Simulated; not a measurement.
# C2H5NSi: a spread of methods and bases, part 2 of 2

Gaussian basis; the settings change from run to run. Earlier steps stand in the parts before.

## Step 9: PBEsol/ANO-RCC-VTZP

This run has atoms shaken by 0.15 Å, density fitting with cc-pVTZ-jkfit, D4 dispersion.

Contents of in.yaml:

```yaml
crystal:
  periodic: [false, false, false]
  atoms:
    - {symbol: N, position_ang: [0.442839, 0.954792, -2.003311]}
    - {symbol: C, position_ang: [0.621265, 0.748051, -1.101509]}
    - {symbol: C, position_ang: [0.702306, 0.509008, 0.044690]}
    - {symbol: Si, position_ang: [-0.428032, -1.037247, 0.915838]}
    - {symbol: H, position_ang: [-0.173308, 1.662963, -2.345095]}
    - {symbol: H, position_ang: [1.707254, 0.872704, 0.635106]}
    - {symbol: H, position_ang: [-1.381688, -1.006268, -0.171104]}
    - {symbol: H, position_ang: [0.346999, -2.349957, 1.468685]}
    - {symbol: H, position_ang: [-0.750140, -0.382027, 2.042974]}
basis:
  gaussian: {orbitals: ANO-RCC-VTZP, fitting: {mean_field: cc-pVTZ-jkfit}}
hamiltonian: {xc: {name: PBEsol}, dispersion: d4}
```

Launch:

```sh
$ dft run in.yaml --threads 2 --pin off --events-out ev --progress --plain --max-ram 4352MiB
```

The log of the run:

```text
Functional definition: PBEsol
  name "PBEsol"
  cite "Perdew et al., Phys. Rev. Lett. 100, 136406 (2008) doi:10.1103/PhysRevLett.100.136406"
  cite "Perdew, Burke & Ernzerhof, Phys. Rev. Lett. 77, 3865 (1996) doi:10.1103/PhysRevLett.77.3865"
  parent pbesol
  exchange = pbesol_x
  correlation = pbesol_c
508 factors; integrals over basis functions are off by at most 4.4e-1 eV
mean field evaluation 1: about -11476.4327 eV, gradient 9.4e1 eV
mean field evaluation 2: about -11382.9579 eV, gradient 1.8e2 eV
mean field evaluation 4: about -11493.7423 eV, gradient 1.9e1 eV
mean field evaluation 8: about -11494.8021 eV, gradient 1.8e-1 eV
mean field evaluation 16: about -11494.7995 eV, gradient 2.0e-5 eV
mean field -11494.79948060 eV, -422.4260894569 hartree, gradient 2.0e-5 eV, S^2 0.000000; 0 other end points of the search recorded, 0 dependent functions left out
reference -11494.79953871 eV, -422.4260915927 hartree; 19, 19 occupied and 175, 175 virtual orbitals, 508 factors
Total energy: -11494.85495934 eV, -422.4281282631 hartree
Relativity: scalar
```

It took 3.7 s on 2 threads of Arm Neoverse V1, shared host.

## Step 10: B97M-V/cc-pVTZ-DK

Options: unrestricted orbitals, atoms shaken by 0.15 Å, density fitting with def2-universal-jkfit, relativity set to none, high accuracy.

Contents of in.yaml:

```yaml
crystal:
  periodic: [false, false, false]
  atoms:
    - {symbol: N, position_ang: [0.525205, 0.683059, -2.215894]}
    - {symbol: C, position_ang: [0.353250, 0.602918, -1.133938]}
    - {symbol: C, position_ang: [0.535672, 0.482965, 0.218090]}
    - {symbol: Si, position_ang: [-0.249332, -1.024298, 1.316735]}
    - {symbol: H, position_ang: [-0.320414, 1.607338, -2.849516]}
    - {symbol: H, position_ang: [1.492770, 0.977451, 0.768878]}
    - {symbol: H, position_ang: [-1.339280, -1.493098, 0.063801]}
    - {symbol: H, position_ang: [0.353018, -2.152327, 1.657349]}
    - {symbol: H, position_ang: [-1.148167, -0.073163, 2.399656]}
basis:
  gaussian: {orbitals: cc-pVTZ-DK, fitting: {mean_field: def2-universal-jkfit}}
magnetization: {spin_polarized: true, initial_magnetization: 0}
hamiltonian: {xc: {name: B97M-V}, pseudopotentials: {relativity: none}}
accuracy: high
```

Same command.

The log of the run:

```text
Functional definition: B97M-V
  name "B97M-V"
  cite "Mardirossian & Head-Gordon, J. Chem. Phys. 142, 074111 (2015) doi:10.1063/1.4907719"
  cite "Becke, J. Chem. Phys. 107, 8554 (1997) doi:10.1063/1.475007"
  cite "Vydrov & Van Voorhis, J. Chem. Phys. 133, 244103 (2010) doi:10.1063/1.3521275"
  # Of w^i u^j: cxij and so on, Table III.
  parameter cx00 = 1.000
  parameter cx01 = 1.308
  parameter cx02 = 1.901
  parameter cx10 = 0.416
  parameter cx11 = 3.070
  parameter css00 = 1.000
  parameter css02 = -1.855
  parameter css10 = -5.668
  parameter css32 = -20.497
  parameter css42 = -20.364
  parameter cos00 = 1.000
  parameter cos01 = 1.573
  parameter cos03 = -6.298
  parameter cos10 = 2.535
  parameter cos32 = -6.427
  parameter b = 6.0
  parameter c = 0.01
  gx(w, u) = cx00 + cx01*u + cx02*u^2 + (cx10 + cx11*u)*w
  gss(w, u) = css00 + css02*u^2 + css10*w + (css32*w^3 + css42*w^4)*u^2
  gos(w, u) = cos00 + cos01*u + cos03*u^3 + cos10*w + cos32*w^3*u^2
  exchange = spin_sum(e_x_unif_s*gx(b97_w, b97_u_x))
  correlation = spin_sum(e_c_pw_mod_same_spin*gss(b97_w, b97_u_same))
      + integral(e_c_pw_mod_opposite_spin*gos(b97_w_opposite, b97_u_opposite)) + vv10(b, c)
445 factors; integrals over basis functions are off by at most 1.2e0 eV
mean field evaluation 1: about -11503.6084 eV, gradient 4.3e1 eV
mean field evaluation 2: about -11480.8709 eV, gradient 6.8e1 eV
mean field evaluation 4: about -11512.4668 eV, gradient 1.1e1 eV
mean field evaluation 8: about -11513.0723 eV, gradient 1.4e-1 eV
mean field evaluation 16: about -11513.0792 eV, gradient 6.1e-5 eV
mean field -11513.07920971 eV, -423.0978571116 hartree, gradient 2.0e-8 eV, S^2 0.000000; 1 other end points of the search recorded, 0 dependent functions left out
reference -11513.07921622 eV, -423.0978573507 hartree; 19, 19 occupied and 175, 175 virtual orbitals, 445 factors
WARN: the results are in doubt because the basis set is contracted for relativity, which is off
Total energy: -11513.07921622 eV, -423.0978573507 hartree
In doubt: the basis set is contracted for relativity, which is off
```

Run time: 65 s. Hardware: 2 threads of Arm Neoverse V1, shared host; peak memory 0.84 GiB.

⟨S²⟩ 0.000. The log holds a warning on this run.

## Step 11: The runs in one table

| level | charge | multiplicity | geometry | functions | energy (eV) | time |
| --- | --- | --- | --- | --- | --- | --- |
| B2PLYP/def2-TZVP | 0 | 1 | relaxed | 160 | -11516.886 | 4 s |
| r2SCAN50/6-31G | 1 | 2 | relaxed | 50 | -11505.636 | 3.8 s |
| B2PLYP/cc-pVTZ-DK | 0 | 1 | relaxed | 194 | -11535.070 | 51 s |
| LC-wPBE/def2-SVPD | -1 | 2 | relaxed | 124 | -11509.977 | 4.8 s |
| wB97X/x2c-TZVPPall | 0 | 1 | relaxed, point charge | 205 | -11541.257 | 8.5 s |
| r2SCANh/def2-SVPD | 0 | 1 | shaken | 124 | -11513.387 | 4 s |
| B97M-V/pcseg-2 | 0 | 1 | relaxed | 194 | -11521.080 | 11 s |
| PBEsol/ANO-RCC-VTZP | 0 | 1 | shaken | 194 | -11494.855 | 3.7 s |
| B97M-V/cc-pVTZ-DK | 0 | 1 | shaken | 194 | -11513.079 | 65 s |

## Step 12: What came out

This closing draws on all 2 parts.

| quantity | value |
| --- | --- |
| runs | 9 |
| quickest | PBEsol/ANO-RCC-VTZP, 3.7 s |
| slowest | B97M-V/cc-pVTZ-DK, 65 s |
| spread of total energies, same state and geometry | 18.2 eV |
| dipole, same state and geometry | 1.46 to 1.53 D |

B97M-V/cc-pVTZ-DK took 18 times as long as PBEsol/ANO-RCC-VTZP. The jobs differ in tasks and options as well as level. The totals spread over 18 eV; they can't be compared across methods or bases. Some of these runs are scalar-relativistic and others not, which shifts the totals of all-electron atoms past neon by eV; core potentials, where a basis has them, take the core out of the total altogether. At the PBE0-D4/def2-TZVP geometry and in the same state, runs without warnings or point charges leave forces up to 0.52 eV/Å (B2PLYP/cc-pVTZ-DK), against 4.2 eV/Å where the atoms were moved.
